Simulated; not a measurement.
**Al2Te5: the cell at several levels of theory**

Cell and atoms of Al2Te5, database structure are relaxed in turn with PBE-D3(BJ) and r2SCAN+rVV10.

Code: an electronic-structure code. PAW datasets, plane waves, zero pressure. Spin-unpolarised throughout; all numbers are computed.

### 1 The cell

The symmetry is C2/m (No. 12, monoclinic); conventional cell a = 14.088 Å, b = 4.189 Å, c = 10.251 Å, β = 127.4°, 34.33 Å³ an atom. Al has 4 Te at 2.57–2.69 Å; Te has 1 Al at 2.57 Å; Te has 4 Te at 3.03 Å; Te has 3 Al at 2.67–2.69 Å.

The structure in full:

Space group C2/m (No. 12). a = 14.088 Å, b = 4.189 Å, c = 10.251 Å, α = 90.00°, β = 127.41°, γ = 90.00°
```csv
atom,site,symmetry,x,y,z
Al,4i,m,0.8705,0.5000,0.5981
Te,4i,m,0.0815,0.5000,0.8737
Te,2a,2/m,0.0000,0.0000,0.0000
Te,4i,m,0.1815,0.0000,0.5999
```

### 2 Relaxing with PBE-D3(BJ)

input.yaml

```yaml
crystal:
  lattice:
    - [7.0441548932, -2.0945444797, 0.0]
    - [7.0441548932, 2.0945444797, 0.0]
    - [-6.227909045, 0.0, 8.1425888418]
  atoms:
    - { symbol: Al, position: [0.37049554, 0.37049554, 0.59810599] }
    - { symbol: Al, position: [0.62950446, 0.62950446, 0.40189401] }
    - { symbol: Te, position: [0.58145532, 0.58145532, 0.87374735] }
    - { symbol: Te, position: [0.41854468, 0.41854468, 0.12625265] }
    - { symbol: Te, position: [0.0, 0.0, 0.0] }
    - { symbol: Te, position: [0.18147808, 0.18147808, 0.59993166] }
    - { symbol: Te, position: [0.81852192, 0.81852192, 0.40006834] }
kpoints:
  mp_grid: { grid: [6, 6, 4] }
hamiltonian:
  xc: pbe
  dispersion: d3bj
scf:
  occupations: { method: fermi_dirac, width: 0.02 }
relax:
  f_tol: 0.005
  cell: {}
output:
  write_density: true
  write_potential: true
  elf: true
  volumetric_format: npy
```

Run with:

```sh
dft run input.yaml --threads 4 --pin off --max-ram 5529MiB --backend cpu --events-out ev --progress --plain --runs-dir out
```

What it wrote:

```text
Warning: RAYON_NUM_THREADS=4 ignored (pool sized by the plan → 4); use --threads N
basis.fft_grid_basis auto: the FFT boxes are laid along the combinations [[1, -1, 0], [0, 1, 0], [1, 0, 1]] of the cell's own vectors, 4.189, 7.349 and 8.447 Å long. The dense box has 30×50×60 points. Along the cell's own vectors, as sized, it would have 50×50×72, 2.00 times as many. Of the 4 symmetry operations that the crystal satisfies within crystal.symmetry.tolerance (time reversal apart; of a slab, those that keep its plane) the dense box along the cell's own vectors carries 4, and the one as laid loses 2 of those. basis.fft_grid_basis: typed keeps the cell's own vectors: state it where this run's energies or levels are differenced outside the engine with another run's, or held beside a run that keeps those vectors. Those combinations have planes normal to reciprocal vector 3, as the cell's own vectors have. Each planar average written beside output.write_density, output.write_potential has a row for each plane of the box: 60. The volumetric files lie along those combinations, not along the cell's own vectors: a cube or XSF file states them, and fields.json those of NumPy files.
Engine: dft, aarch64-unknown-linux-gnu
Pseudopotentials: kind: paw
Pseudopotential: Al, paw, valence charge 3, recommended cutoff 420 eV (normal), Al.paw
Pseudopotential: Te, paw, valence charge 16, recommended cutoff 420 eV (normal), Te.paw
Functional definition: PBE
  parameter kappa = 0.804
  parameter beta = 0.06672455060314922
  exchange = pbe_x(kappa = kappa, mu = beta*pi^2/3)
  correlation = pbe_c(beta = beta)
Crystal: 7 atoms, lattice volume = 240.276 Å³
Basis set: ecut = 420 eV, 4677 PW (Γ), FFT grids on a1−a2, a2, a1+a3, exchange–correlation on 60×100×120 points (8 copies of the dense FFT grid, shifted against one another)
Bands: 52, of which v1, the nominal top of the filled ones, is band 43 counted from 1 (42 counted from 0)
Symmetry: 4 space group operations
Space group: C2/m (ITA 12), of the structure as read, at distance tolerance 6.2e-5 Å
k-points: 47 of 144
Non-local potential: Al, projectors of the file, l = 0: 2, l = 1: 2, l = 2: 1
Non-local potential: Te, projectors of the file, l = 0: 2, l = 1: 2, l = 2: 2, l = 3: 2
PAW form: soft (Blöchl's): semilocal exchange-correlation on the pseudo side does not see the compensation charge
PAW one-centre angular grid: Al, 110 points (default); XC on 64 Gauss nodes
PAW one-centre angular grid: Te, 590 points (default); XC on 64 Gauss nodes
Initial density: superposition of atomic densities (neutral atoms: chi_scale 0, normalization atom), corrected by the library's trained network
Initial wavefunctions: pseudopotential atomic-orbital guess
Functional: x = pbe(κ = 0.804, μ = 0.2195149727645171), c = pbe(β = 0.06672455060314922)
SCF iter   1: F=—  HF=-35979.425802 eV  |F-HF|=—  |Δ(HF+E_count)|=         —  Δρ=1.37e-3  dr2=6.58e-3  ethr=1.77e-3  ⟨swp⟩=8.2  Hψ=10280  notcnv=0  defer=4
preconditioner: auto → Resta (q_TF=auto, 2.299 Å⁻¹)  ε∞=4.1  [insulator: Δε(μ)=0.990 eV  Ē_g=8.100 eV  σ=0.020 eV  W_gap=1.00  n_scr=50 (ndim 8)  ℏωp=14.4 eV  f_vac=0.047  D(μ)=0.00/eV (n_scr^D=0)  ε∞_Penn≈4.1]
SCF iter   2: F=—  HF=-35979.424509 eV  |F-HF|=—  |Δ(HF+E_count)|=   1.29e-3  Δρ=7.45e-4  dr2=1.85e-3  ethr=7.65e-6  ⟨swp⟩=2.3  Hψ=5097  notcnv=0  defer=184
SCF iter   3: F=—  HF=-35979.425225 eV  |F-HF|=—  |Δ(HF+E_count)|=   7.16e-4  Δρ=2.72e-4  dr2=2.54e-4  ethr=2.15e-6  ⟨swp⟩=3.0  Hψ=4427  notcnv=0  defer=184
SCF iter   4: F=—  HF=-35979.425288 eV  |F-HF|=—  |Δ(HF+E_count)|=   6.32e-5  Δρ=1.10e-4  dr2=4.44e-5  ethr=2.95e-7  ⟨swp⟩=2.5  Hψ=3440  notcnv=0  defer=184
SCF iter   5: F=—  HF=-35979.425315 eV  |F-HF|=—  |Δ(HF+E_count)|=   2.70e-5  Δρ=2.19e-5  dr2=1.82e-6  ethr=5.16e-8  ⟨swp⟩=2.0  Hψ=4280  notcnv=0  defer=184
SCF iter   6: F=—  HF=-35979.425317 eV  |F-HF|=—  |Δ(HF+E_count)|=   1.96e-6  Δρ=8.84e-6  dr2=4.14e-7  ethr=2.11e-9  ⟨swp⟩=2.0  Hψ=4280  notcnv=0  defer=184
SCF iter   7: F=-35979.425317 eV  HF=-35979.425317 eV  |F-HF|=1.96e-8  |Δ(HF+E_count)|=   1.44e-7  Δρ=2.74e-6  dr2=3.08e-8  ethr=1.16e-10  ⟨swp⟩=10.0  Hψ=15483  notcnv=0
SCF 1 converged in 7 iterations: F = -35979.425317 eV  dr2 = 3.08e-8
relax step   1: F+E_penalty+E_count = -35979.42531745 eV  Δ(F+E_penalty+E_count) = +0.000e0 eV  max|allowed force component| = 1.332e-1 eV/Å  Δτ_max = 0.0000 Å  P = -0.887 GPa  Ω = 240.276 Å³  (7 SCF iters, dr2 threshold 1.00e-7 eV, accepted)
Crystal: 7 atoms, lattice volume = 213.636 Å³
Basis set: ecut = 420 eV, 4201 PW (Γ), FFT grids on a1−a2, a2, a1+a3, exchange–correlation on 60×100×120 points (8 copies of the dense FFT grid, shifted against one another)
Initial density: handed on by an earlier stage of this run
Initial wavefunctions: those handed on with the density
iter 1 solved again at ethr=9.88e-5 eV; its pass at ethr=3.10e-3 eV (dr2=8.50e-2 eV) is discarded
SCF iter   1: F=—  HF=-35979.529382 eV  |F-HF|=—  |Δ(HF+E_count)|=         —  Δρ=6.44e-3  dr2=8.57e-2  ethr=9.88e-5  ⟨swp⟩=2.7  Hψ=14037  notcnv=0
preconditioner: auto → Resta (q_TF=auto, 2.344 Å⁻¹)  ε∞=4.5  [insulator: Δε(μ)=0.717 eV  Ē_g=8.162 eV  σ=0.020 eV  W_gap=1.00  n_scr=44 (ndim 8)  ℏωp=15.2 eV  f_vac=0.003  D(μ)=0.00/eV (n_scr^D=0)  ε∞_Penn≈4.5]
SCF iter   2: F=—  HF=-35979.517346 eV  |F-HF|=—  |Δ(HF+E_count)|=   1.20e-2  Δρ=3.60e-3  dr2=2.22e-2  ethr=9.88e-5  ⟨swp⟩=3.4  Hψ=3297  notcnv=0
SCF iter   3: F=—  HF=-35979.515476 eV  |F-HF|=—  |Δ(HF+E_count)|=   1.87e-3  Δρ=5.61e-4  dr2=8.13e-4  ethr=2.58e-5  ⟨swp⟩=3.1  Hψ=3708  notcnv=0
SCF iter   4: F=—  HF=-35979.515631 eV  |F-HF|=—  |Δ(HF+E_count)|=   1.54e-4  Δρ=1.56e-4  dr2=6.10e-5  ethr=9.45e-7  ⟨swp⟩=2.1  Hψ=3450  notcnv=0
SCF iter   5: F=—  HF=-35979.515711 eV  |F-HF|=—  |Δ(HF+E_count)|=   8.00e-5  Δρ=3.83e-5  dr2=6.60e-6  ethr=7.09e-8  ⟨swp⟩=2.1  Hψ=3379  notcnv=0
SCF iter   6: F=-35979.515714 eV  HF=-35979.515715 eV  |F-HF|=4.68e-8  |Δ(HF+E_count)|=   3.69e-6  Δρ=1.29e-5  dr2=6.66e-7  ethr=8.14e-10  ⟨swp⟩=8.7  Hψ=17441  notcnv=0
SCF 2 converged in 6 iterations: F = -35979.515714 eV  dr2 = 6.66e-7
relax step   2: F+E_penalty+E_count = -35979.51571448 eV  Δ(F+E_penalty+E_count) = -9.040e-2 eV  max|allowed force component| = 3.043e-1 eV/Å  Δτ_max = 0.1941 Å  P = -0.151 GPa  Ω = 213.636 Å³  energy of the carried Pulay correction = +4.363e-3 eV  (6 SCF iters, dr2 threshold 7.00e-7 eV, accepted)
Crystal: 7 atoms, lattice volume = 216.964 Å³
Basis set: ecut = 420 eV, 4267 PW (Γ), FFT grids on a1−a2, a2, a1+a3, exchange–correlation on 60×100×120 points (8 copies of the dense FFT grid, shifted against one another)
iter 1 solved again at ethr=8.97e-6 eV; its pass at ethr=3.10e-3 eV (dr2=7.72e-3 eV) is discarded
SCF iter   1: F=—  HF=-35979.565348 eV  |F-HF|=—  |Δ(HF+E_count)|=         —  Δρ=1.85e-3  dr2=8.50e-3  ethr=8.97e-6  ⟨swp⟩=3.3  Hψ=12985  notcnv=0
preconditioner: auto → Resta (q_TF=auto, 2.338 Å⁻¹)  ε∞=4.4  [insulator: Δε(μ)=0.832 eV  Ē_g=8.201 eV  σ=0.020 eV  W_gap=1.00  n_scr=50 (ndim 8)  ℏωp=15.1 eV  f_vac=0.008  D(μ)=0.00/eV (n_scr^D=0)  ε∞_Penn≈4.4]
SCF iter   2: F=—  HF=-35979.564154 eV  |F-HF|=—  |Δ(HF+E_count)|=   1.19e-3  Δρ=1.09e-3  dr2=2.83e-3  ethr=8.97e-6  ⟨swp⟩=1.0  Hψ=2444  notcnv=0
SCF iter   3: F=—  HF=-35979.563767 eV  |F-HF|=—  |Δ(HF+E_count)|=   3.87e-4  Δρ=1.48e-4  dr2=6.20e-5  ethr=3.29e-6  ⟨swp⟩=2.0  Hψ=3476  notcnv=0
SCF iter   4: F=—  HF=-35979.563792 eV  |F-HF|=—  |Δ(HF+E_count)|=   2.53e-5  Δρ=5.72e-5  dr2=8.71e-6  ethr=7.21e-8  ⟨swp⟩=2.2  Hψ=3510  notcnv=0
SCF iter   5: F=—  HF=-35979.563798 eV  |F-HF|=—  |Δ(HF+E_count)|=   5.88e-6  Δρ=1.23e-5  dr2=7.83e-7  ethr=1.01e-8  ⟨swp⟩=2.0  Hψ=3252  notcnv=0
SCF iter   6: F=-35979.563799 eV  HF=-35979.563799 eV  |F-HF|=2.13e-8  |Δ(HF+E_count)|=   3.82e-7  Δρ=4.56e-6  dr2=7.68e-8  ethr=8.14e-10  ⟨swp⟩=10.1  Hψ=17252  notcnv=0
SCF 3 converged in 6 iterations: F = -35979.563799 eV  dr2 = 7.68e-8
relax step   3: F+E_penalty+E_count = -35979.56379877 eV  Δ(F+E_penalty+E_count) = -4.808e-2 eV  max|allowed force component| = 2.735e-2 eV/Å  Δτ_max = 0.0593 Å  P = -0.057 GPa  Ω = 216.964 Å³  energy of the carried Pulay correction = +3.790e-3 eV  (6 SCF iters, dr2 threshold 7.00e-7 eV, accepted)
[... 10 lines left out ...]
relax step   4: F+E_penalty+E_count = -35979.56623908 eV  Δ(F+E_penalty+E_count) = -2.440e-3 eV  max|allowed force component| = 4.888e-2 eV/Å  Δτ_max = 0.0317 Å  P = -0.005 GPa  Ω = 215.406 Å³  energy of the carried Pulay correction = +4.057e-3 eV  (5 SCF iters, dr2 threshold 1.85e-7 eV, accepted)
[... 10 lines left out ...]
relax step   5: F+E_penalty+E_count = -35979.56706500 eV  Δ(F+E_penalty+E_count) = -8.259e-4 eV  max|allowed force component| = 3.847e-2 eV/Å  Δτ_max = 0.0232 Å  P = +0.066 GPa  Ω = 215.120 Å³  energy of the carried Pulay correction = +4.106e-3 eV  (5 SCF iters, dr2 threshold 1.49e-7 eV, accepted)
[... 9 lines left out ...]
relax step   6: F+E_penalty+E_count = -35979.56757509 eV  Δ(F+E_penalty+E_count) = -5.101e-4 eV  max|allowed force component| = 3.941e-3 eV/Å  Δτ_max = 0.0075 Å  P = -0.018 GPa  Ω = 215.345 Å³  energy of the carried Pulay correction = +4.068e-3 eV  (4 SCF iters, dr2 threshold 9.25e-8 eV, accepted)
Basis set: ecut = 420 eV, 4221 PW (Γ), FFT grids on a1−a2, a2, a1+a3, exchange–correlation on 60×96×120 points (8 copies of the dense FFT grid, shifted against one another)
Initial wavefunctions: pseudopotential atomic-orbital guess (no wavefunctions were taken with the density)
iter 1 solved again at ethr=5.15e-7 eV; its pass at ethr=3.10e-3 eV (dr2=4.43e-4 eV) is discarded
SCF iter   1: F=—  HF=-35979.564398 eV  |F-HF|=—  |Δ(HF+E_count)|=         —  Δρ=7.93e-5  dr2=1.88e-6  ethr=5.15e-7  ⟨swp⟩=3.6  Hψ=16565  notcnv=0
preconditioner: auto → Resta (q_TF=auto, 2.341 Å⁻¹)  ε∞=4.4  [insulator: Δε(μ)=0.789 eV  Ē_g=8.207 eV  σ=0.020 eV  W_gap=1.00  n_scr=50 (ndim 8)  ℏωp=15.2 eV  f_vac=0.007  D(μ)=0.00/eV (n_scr^D=0)  ε∞_Penn≈4.4]
SCF iter   2: F=—  HF=-35979.564436 eV  |F-HF|=—  |Δ(HF+E_count)|=   3.75e-5  Δρ=3.98e-5  dr2=5.04e-7  ethr=2.19e-9  ⟨swp⟩=2.2  Hψ=4474  notcnv=0
SCF iter   3: F=—  HF=-35979.564438 eV  |F-HF|=—  |Δ(HF+E_count)|=   2.01e-6  Δρ=8.30e-6  dr2=3.79e-8  ethr=5.86e-10  ⟨swp⟩=2.0  Hψ=4465  notcnv=0
SCF iter   4: F=—  HF=-35979.564438 eV  |F-HF|=—  |Δ(HF+E_count)|=   8.44e-8  Δρ=7.07e-7  dr2=9.04e-10  ethr=4.40e-11  ⟨swp⟩=2.0  Hψ=3290  notcnv=0
SCF iter   5: F=—  HF=-35979.564438 eV  |F-HF|=—  |Δ(HF+E_count)|=  5.68e-10  Δρ=2.25e-7  dr2=1.29e-10  ethr=1.05e-12  ⟨swp⟩=3.0  Hψ=4480  notcnv=0
SCF iter   6: F=-35979.564438 eV  HF=-35979.564438 eV  |F-HF|=1.46e-11  |Δ(HF+E_count)|=  8.73e-11  Δρ=6.46e-8  dr2=1.73e-11  ethr=1.00e-12  ⟨swp⟩=7.5  Hψ=11153  notcnv=0
SCF 7 converged in 6 iterations: F = -35979.564438 eV  dr2 = 1.73e-11
relax step   7: F+E_penalty+E_count = -35979.56443762 eV  Δ(F+E_penalty+E_count) = +3.137e-3 eV  max|allowed force component| = 3.798e-3 eV/Å  Δτ_max = 0.0000 Å  P = -0.028 GPa  Ω = 215.345 Å³  stress off target by 3.87e-2 GPa  SCF on the basis re-selected at this cell (its energy is not comparable with the rows above)  (6 SCF iters)
basis re-selected at this cell: Δ(F+E_penalty+E_count) = +3.137e-3 eV, ΔP = -0.010 GPa vs the last step (what re-selecting the basis moved, of the pressure what is left beyond the Pulay correction that the steps carried, after the strain that the cell walked since its last selection, with what the two solves' SCF thresholds leave and, on support functions, any second-order correction that the steps lacked; it is no measure of the basis error at this ecutwfc). The dense FFT grid was sized anew with the basis: this SCF ran on 30×48×60 points, the steps before it on 30×50×60, so part of this shift can come from that change (see relax.cell in the input reference). This SCF's stress stands 3.87e-2 GPa from its target on what of the cell is left free (relax.cell.stress_tol is 5.00e-2 GPa) and its largest allowed force component is 3.80e-3 eV/Å (relax.f_tol is 5.00e-3 eV/Å): within both
SCF converged after 6 iterations
Free energy (F): -35979.564438 eV
Harris-Foulkes:  -35979.564438 eV  (|F-HF|=1.46e-11)
Internal energy: -35979.564438 eV  (E = F + TS)
E sigma→0 (E₀):  -35979.564438 eV
Fermi energy:    7.961273 eV
--- Per-component energies (eV) ---
  E_band       = -1362.098504
  E_kinetic    = 947.296119
  E_local      = -7131.049699  (includes V_loc(G=0)·N_el)
  E_nonlocal   = -1530.181169
  E_hartree    = 4418.245793
  E_xc         = -700.251744
  E_vxc        = -577.604822  (∫ρ·V_xc dr)
  E_paw        = -24246.227428  (= ΣΔE_a)
  E_vpaw       = -1907.049498  (= ΣTr[D̂ρ^β])
  E_aug_tail   = -0.000995  (compensation charges beyond the density's cutoff)
  E_ewald      = -7734.757833
  E_disp       = -2.637483  (pairwise vdW)
  E_smearing   = -0.000000  (= −TS)
  E_closure    = 0.000000  (closes the sum)
  Σ components = -35979.564438   (vs F -35979.564438, Δ=0.00e0)
--- Forces (eV/Å), atoms counted from 1 ---
  atom   1  Al     0.00064184     0.00000000     0.00371174
  atom   2  Al    -0.00064184     0.00000000    -0.00371174
  atom   3  Te    -0.00379780     0.00000000     0.00250823
  atom   4  Te     0.00379780     0.00000000    -0.00250823
  atom   5  Te    -0.00000000     0.00000000     0.00000000
  atom   6  Te     0.00066653     0.00000000    -0.00292918
  atom   7  Te    -0.00066653     0.00000000     0.00292918
  max |Σ_I F_I| component: 8.67e-19 eV/Å
--- Stress (GPa, compression-positive) ---
       -0.028075       0.000000       0.013961
        0.000000      -0.036489       0.000000
        0.013962       0.000000      -0.020325
  P = ⅓ Tr σ = -0.0283 GPa (-0.283 kbar)
--- Band table (eV; the first three rows and the last of 47) ---
  k-point 0: bands = ["-29.5042", "-29.5029", "-29.2388", "-29.2321", "-29.1479", "-29.0420", "-29.0413", "-29.0321", "-29.0313", "-29.0190", "-29.0187", "-29.0011", "-29.0001", "-28.9967", "-28.9963", "-28.8878", "-28.8868", "-28.8795", "-28.8790", "-28.8790", "-28.8758", "-28.8747", "-28.8738", "-28.8711", "-28.8695", "-5.2431", "-4.2389", "-3.4328", "-3.3514", "-1.6278", "2.2107", "2.2511", "3.4038", "4.2089", "4.9161", "5.1394", "5.5010", "6.0313", "6.0624", "6.2080", "6.5655", "6.7652", "6.9126", "9.2231", "9.5016", "9.6563", "9.6658", "10.5165", "10.7708", "11.8450", "12.3145", "12.3923"]
  k-point 1: bands = ["-29.5042", "-29.5029", "-29.2388", "-29.2321", "-29.1479", "-29.0420", "-29.0413", "-29.0321", "-29.0313", "-29.0190", "-29.0187", "-29.0011", "-29.0001", "-28.9967", "-28.9963", "-28.8878", "-28.8868", "-28.8795", "-28.8790", "-28.8789", "-28.8758", "-28.8747", "-28.8738", "-28.8711", "-28.8695", "-5.1707", "-4.4070", "-3.4132", "-3.2797", "-1.6436", "2.2429", "2.4474", "3.5345", "4.4223", "4.8067", "4.8872", "5.2807", "5.5632", "5.9083", "5.9693", "6.7498", "6.9542", "7.2521", "9.0753", "9.2375", "9.5398", "10.0450", "10.7814", "11.1298", "11.5238", "12.3122", "12.3867"]
  k-point 2: bands = ["-29.5042", "-29.5029", "-29.2388", "-29.2321", "-29.1479", "-29.0420", "-29.0413", "-29.0321", "-29.0313", "-29.0190", "-29.0187", "-29.0011", "-29.0001", "-28.9967", "-28.9963", "-28.8878", "-28.8868", "-28.8795", "-28.8790", "-28.8789", "-28.8758", "-28.8747", "-28.8738", "-28.8711", "-28.8695", "-5.0643", "-4.5918", "-3.3932", "-3.2267", "-1.6587", "2.3028", "2.6596", "3.8373", "4.2699", "4.7410", "4.7971", "5.0300", "5.3824", "5.5270", "5.8177", "6.9046", "7.2052", "7.5639", "8.9221", "8.9425", "9.4174", "10.2962", "10.7762", "11.2880", "11.7626", "12.2842", "12.3206"]
  k-point 46: bands = ["-29.5042", "-29.5029", "-29.2388", "-29.2321", "-29.1480", "-29.0424", "-29.0409", "-29.0325", "-29.0309", "-29.0191", "-29.0187", "-29.0013", "-28.9999", "-28.9971", "-28.9959", "-28.8880", "-28.8864", "-28.8797", "-28.8795", "-28.8784", "-28.8753", "-28.8752", "-28.8740", "-28.8720", "-28.8683", "-5.0116", "-4.1932", "-4.0359", "-3.2763", "-1.4365", "1.7238", "2.5637", "4.2478", "4.7588", "4.7688", "4.9370", "5.5741", "5.7395", "6.1190", "6.3200", "6.5112", "7.0649", "7.1555", "8.3529", "9.0026", "9.0593", "9.8911", "10.0322", "11.4176", "11.7020", "11.7161", "11.8083"]
--- Relaxed structure (6 steps of the walk, 6 accepted, 1 SCFs on fresh bases) ---
  F+E_penalty+E_count = -35979.56443762 eV   max|allowed force component| = 3.798e-3 eV/Å   (the final SCF, on the basis selected at the relaxed cell)
  cell:  # Å, volume = 215.3450 Å³
    - [6.681793170487028, -2.079767350629643, 0.09538870280751659]
    - [6.681793170487028, 2.079767350629643, 0.09538870280751659]
    - [-5.79727302356775, 0.0, 7.665370268666352]
  atoms:
    - { symbol: Al, position: [0.3740786689968517, 0.3740786689968517, 0.5980325886531932] }
    - { symbol: Al, position: [0.6259213310031484, 0.6259213310031484, 0.4019674113468069] }
    - { symbol: Te, position: [0.5967747279854394, 0.5967747279854394, 0.8795544526893992] }
    - { symbol: Te, position: [0.40322527201456054, 0.40322527201456054, 0.12044554731060092] }
    - { symbol: Te, position: [4.1200223836025215e-19, 4.1200223836025215e-19, 6.086949598955203e-19] }
    - { symbol: Te, position: [0.18097217197019222, 0.18097217197019222, 0.6135265641197917] }
    - { symbol: Te, position: [0.8190278280298079, 0.8190278280298079, 0.38647343588020844] }
```

Run time: 58 s. Hardware: 4 threads of Arm Neoverse V1, shared host; peak memory 0.89 GiB.

The path of the relaxation:

| step | energy change (meV/atom) | largest force (eV/Å) | pressure (GPa) | volume (Å³/atom) |
| --- | --- | --- | --- | --- |
| 1 | 0.0 | 0.1332 | -0.89 | 34.325 |
| 2 | -12.9 | 0.3043 | -0.15 | 30.519 |
| 3 | -19.8 | 0.0273 | -0.06 | 30.995 |
| 4 | -20.1 | 0.0489 | -0.01 | 30.772 |
| 5 | -20.2 | 0.0385 | 0.07 | 30.731 |
| 6 | -20.3 | 0.0039 | -0.02 | 30.764 |
| 7 | -19.9 | 0.0038 | -0.03 | 30.764 |

Step 7 solves the same cell on a plane-wave basis chosen anew, so the energy can jump there without a move.

The table lists every geometry solved, with passes on a fresh basis, whose energies don't compare exactly with the rows above.

```
                        before    after    change
                a (Å)   14.088   13.365   -5.13 %
                b (Å)    4.189    4.160   -0.71 %
                c (Å)   10.251    9.611   -6.25 %
                β (°)  127.411  126.282   -0.89 %
     volume (Å³/atom)   34.325   30.764  -10.38 %
shortest distance (Å)    2.572    2.578   +0.26 %
          space group     C2/m     C2/m      same
```

The maps below are laid out on this run's own conventional cell (a, b, c = 13.365, 4.160, 9.611 Å).

Density in a lattice plane of the grid's cell (edges 13.36 and 9.61 Å, at 0.000 of the third edge), which holds Al and Te.

Ten even steps from ' ' (0.01 e/Å³) to '@' (17.52 e/Å³):
```
..                          ::++              ::
                          ..%%--                
                                                
                                                
        ==**                                    
      ::**..                                    
                                                
                                      ..**::    
                                      **==      
                                                
                                                
                  --%%..                        
..::              ++::                          
@@::                                          ::
```
Columns run along the first of these edges and rows up along the second, over one cell in 24 and 14 even steps from the bottom left corner. Atoms in the plane (fractional): Al at (0.37, 0.60), Al at (0.63, 0.40), Te at (0.60, 0.88), Te at (0.40, 0.12), Te at (0.00, 0.00), Te at (0.18, 0.61), Te at (0.82, 0.39).

ELF in the same plane.

Values, 8 rows by 12 columns:
```
0.48 0.09 0.03 0.06 0.07 0.04 0.51 0.01 0.59 0.06 0.40 0.71
0.04 0.03 0.72 0.63 0.54 0.51 0.71 0.60 0.11 0.02 0.12 0.14
0.05 0.69 0.02 0.47 0.58 0.06 0.41 0.03 0.11 0.08 0.08 0.29
0.07 0.55 0.44 0.46 0.21 0.26 0.01 0.26 0.21 0.46 0.44 0.55
0.05 0.29 0.08 0.08 0.11 0.03 0.41 0.06 0.58 0.47 0.02 0.69
0.04 0.14 0.12 0.02 0.11 0.60 0.71 0.51 0.54 0.63 0.72 0.03
0.48 0.71 0.40 0.06 0.59 0.01 0.51 0.04 0.07 0.06 0.03 0.09
0.35 0.48 0.04 0.39 0.57 0.59 0.08 0.59 0.57 0.39 0.04 0.48
```
Columns run along the first of these edges and rows up along the second, over one cell in 12 and 8 even steps from the bottom left corner. Atoms in the plane (fractional): Al at (0.37, 0.60), Al at (0.63, 0.40), Te at (0.60, 0.88), Te at (0.40, 0.12), Te at (0.00, 0.00), Te at (0.18, 0.61), Te at (0.82, 0.39).

Both are smooth fields of the valence electrons: close to the nuclei they are not physical.

The highest ELF values outside the cores: 0.90 on the Al–Te line, 0.9 Å from Al; 0.86 beside Te, off the lines to its neighbours, 1.4 Å from Te.

[end of part 1 of 2]
